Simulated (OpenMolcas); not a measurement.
# Tc⁵⁺ among point charges: CASSCF and CASPT2 levels and susceptibility, part 2 of 2

How does a field of 5 point charges split the states of Tc⁵⁺, and what χT follows?

OpenMolcas 26.06; ANO-RCC-VDZP, DKH2, active space 2 electrons in 5 orbitals (4d), orbitals: per spin and parity. Surroundings: 5 point charges of -2 e arranged as a trigonal bipyramid (D3h), 1.65 Å from the ion, with the axial distance 1.947 Å. Earlier steps stand in the parts before.

### Step 6. CASPT2: IPEA 0.25, imaginary shift 0.1 (closed shells correlated: 4s 4p)

File a.inp:

```
>>> COPY JOB001 $Project.JobIph
&CASPT2
Multistate=10 1 2 3 4 5 6 7 8 9 10
NoMult
Frozen=14
IPEA=0.25
Imaginary=0.1
MaxIter=60
WThr=0.0 0.3 0.05
PrWF=0.5
NoMix
>>> COPY JOB002 $Project.JobIph
&CASPT2
Multistate=15 1 2 3 4 5 6 7 8 9 10 11 12 13 14 15
NoMult
Frozen=14
IPEA=0.25
Imaginary=0.1
MaxIter=60
WThr=0.0 0.3 0.05
PrWF=0.5
NoMix
```

Output:

```text
Orbital specifications:
      -----------------------

      Symmetry species                           1
                                                 a
      Frozen orbitals                           14
      Inactive orbitals                          4
      Active orbitals                            5
      Secondary orbitals                        20
      Deleted orbitals                           0
      Number of basis functions                 43
Type of calculation                        SS-CASPT2
      Fock operator                              state-specific
      IPEA shift                                 0.25
      Real shift                                 0.00
      Imaginary shift                            0.10
      The input orbitals will be transformed to quasi-canonical
Reference energy:       -4292.1944886617
      E2 (Non-variational):      -0.1696852619
      Shift correction:          -0.0000758929
      E2 (Variational):          -0.1697611548
      Total energy:           -4292.3642498164
      Residual norm:              0.0000004197
      Reference weight:           0.96626
      Contributions to the CASPT2 correlation energy
      Active & Virtual Only:         -0.0034496654
      One Inactive Excited:          -0.0627625139
      Two Inactive Excited:          -0.1034730826
Reference energy:       -4292.1640428579
      E2 (Non-variational):      -0.1715597160
      Shift correction:          -0.0000802596
      E2 (Variational):          -0.1716399756
      Total energy:           -4292.3356828335
      Residual norm:              0.0000008963
      Reference weight:           0.96532
      Contributions to the CASPT2 correlation energy
      Active & Virtual Only:         -0.0033064004
      One Inactive Excited:          -0.0641574183
      Two Inactive Excited:          -0.1040958973
::    CASPT2 Root  1     Total energy:  -4292.36424982
::    CASPT2 Root  2     Total energy:  -4292.33568283
::    CASPT2 Root  3     Total energy:  -4292.33557308
::    CASPT2 Root  4     Total energy:  -4292.33338158
::    CASPT2 Root  5     Total energy:  -4292.33338146
::    CASPT2 Root  6     Total energy:  -4292.28933063
::    CASPT2 Root  7     Total energy:  -4292.28880943
::    CASPT2 Root  8     Total energy:  -4292.27647980
::    CASPT2 Root  9     Total energy:  -4292.27648227
::    CASPT2 Root 10     Total energy:  -4292.25012724
Orbital specifications:
      -----------------------

      Symmetry species                           1
                                                 a
      Frozen orbitals                           14
      Inactive orbitals                          4
      Active orbitals                            5
      Secondary orbitals                        20
      Deleted orbitals                           0
      Number of basis functions                 43
Type of calculation                        SS-CASPT2
      Fock operator                              state-specific
      IPEA shift                                 0.25
      Real shift                                 0.00
      Imaginary shift                            0.10
      The input orbitals will be transformed to quasi-canonical
Reference energy:       -4292.1319928769
      E2 (Non-variational):      -0.1772839627
      Shift correction:          -0.0000871089
      E2 (Variational):          -0.1773710716
      Total energy:           -4292.3093639485
      Residual norm:              0.0000005975
      Reference weight:           0.96383
      Contributions to the CASPT2 correlation energy
      Active & Virtual Only:         -0.0069082091
      One Inactive Excited:          -0.0639366494
      Two Inactive Excited:          -0.1064391042
Reference energy:       -4292.1319928767
      E2 (Non-variational):      -0.1772168322
      Shift correction:          -0.0000870221
      E2 (Variational):          -0.1773038543
      Total energy:           -4292.3092967310
      Residual norm:              0.0000005819
      Reference weight:           0.96384
      Contributions to the CASPT2 correlation energy
      Active & Virtual Only:         -0.0069055650
      One Inactive Excited:          -0.0639399318
      Two Inactive Excited:          -0.1063713353
::    CASPT2 Root  1     Total energy:  -4292.30936395
::    CASPT2 Root  2     Total energy:  -4292.30929673
::    CASPT2 Root  3     Total energy:  -4292.28996495
::    CASPT2 Root  4     Total energy:  -4292.28996495
::    CASPT2 Root  5     Total energy:  -4292.28605665
::    CASPT2 Root  6     Total energy:  -4292.25924026
::    CASPT2 Root  7     Total energy:  -4292.25851000
::    CASPT2 Root  8     Total energy:  -4292.24921883
::    CASPT2 Root  9     Total energy:  -4292.24921854
::    CASPT2 Root 10     Total energy:  -4292.22764507
::    CASPT2 Root 11     Total energy:  -4292.22528466
::    CASPT2 Root 12     Total energy:  -4292.22493008
::    CASPT2 Root 13     Total energy:  -4292.21957863
::    CASPT2 Root 14     Total energy:  -4292.21927548
::    CASPT2 Root 15     Total energy:  -4292.12618402
```

Time for this run: 2 s (1 thread of Arm Neoverse V2, shared host).

SS-CASPT2: lowest energy less the reference's lowest, -0.1698 hartree; reference weights 0.957 to 0.966.

Spin-free states, with their symmetry labels:

| state | degeneracy | E (cm-1) | free-ion L (%) |
| --- | --- | --- | --- |
| 3A2 | 1 | 0 | F (94) |
| 3A1 | 1 | 6270 | F (100) |
| 3A2 | 1 | 6294 | F (100) |
| 3E | 2 | 6775 | F (100) |
| 1E | 2 | 12053 | D (60) |
| 1E | 2 | 16304 | D (100) |
| 3E | 2 | 16500 | F (100) |
| 1A1 | 1 | 17161 | D (50) |
| 3E | 2 | 19263 | P (100) |
| 1A1 | 1 | 23047 | G (100) |
| 1A2 | 1 | 23207 | G (100) |
| 3A2 | 1 | 25047 | P (94) |
| 1E | 2 | 25246 | G (100) |
| 1A1 | 1 | 29981 | D (50) |
| 1E | 2 | 30538 | G (60) |
| 1E | 2 | 31785 | G (100) |
| 1A1 | 1 | 52249 | S (93) |

With spin-orbit coupling:

```
E (cm-1)  Degeneracy  Label  2S+1               g
       0           1     A1     3                
     280           2      E     3  0.00 0.00 3.91
    4900           2      E     3  0.00 0.00 2.04
    6800           1     A2     3                
    6830           1     A1     3                
    6860           1     A2     3                
    7290           1     A1     3                
    7310           2      E     3  0.00 0.00 2.00
    7690           2      E     3  0.00 0.00 5.86
    8520           2      E     3  0.00 0.00 9.94
   12790           2      E     1  0.00 0.00 4.03
   15450           2      E     3  0.00 0.00 0.75
   17190           1     A1     1                
   17300           2      E     3  0.00 0.00 3.97
   17420           2      E     1  0.00 0.00 1.23
   18130           1     A1     3                
   18130           1     A2     3                
   19340           1     A2     3                
   19650           1     A1     3                
   20170           2      E     3  0.00 0.00 2.00
   20590           2      E     3  0.00 0.00 5.91
   23890           1     A1     1                
   24040           1     A2     1                
   25590           1     A1     3
```

Powder χT (cm³ K/mol): 0.00 at 2 K, 0.01 at 5 K, 0.02 at 10 K, 0.03 at 20 K, 0.08 at 50 K, 0.17 at 100 K, 0.26 at 150 K, 0.33 at 200 K, 0.39 at 250 K, 0.43 at 300 K.

### Step 7. The methods side by side

A. CASSCF
B. SS-CASPT2, IPEA 0.25, imaginary shift 0.1 (closed shells correlated: 4s 4p)

| method | ground state | first state of that spin (cm-1) | first gap with spin-orbit (cm-1) | χT at 300 K |
| --- | --- | --- | --- | --- |
| A | 3A2 | 3A1 6682 | 268.6 | 0.46 |
| B | 3A2 | 3A1 6270 | 282.8 | 0.43 |

### Step 8. What came out

The summary covers parts 1 to 2.

| quantity | value |
| --- | --- |
| method | SS-CASPT2, IPEA 0.25, imaginary shift 0.1 (closed shells correlated: 4s 4p) |
| spin-free ground state | 3A2, 1-fold in its orbital part |
| first state of the same spin within the active space | 3A1 at 6270 cm⁻¹ |
| lowest level | 1-fold A1 |
| next level | 282.8 cm⁻¹ |
| χT at 300 K | 0.43 cm³ K/mol |
| effective moment at 300 K | 1.86 μB |

Cost by method:

| method | time of its own steps | time with the reference |
| --- | --- | --- |
| A. CASSCF | 4.4 s | 4.4 s |
| B. SS-CASPT2, IPEA 0.25, imaginary shift 0.1, +4s 4p | 2 s | 6.4 s |

Times are of one thread on a shared host.

What this shows: The spin-free ground state (3A2) comes to 94 % from free-ion F terms and keeps the highest spin of the shell. χT at 300 K is 0.43, against 1.00 cm³ K/mol for the spin alone, so spin-orbit coupling lowers it. CASPT2 does not keep the components of a term degenerate, and the means are used. The field of point charges can differ much from that of real complexes. Point charges carry no covalency, so the field is a model and not that of real ligands.
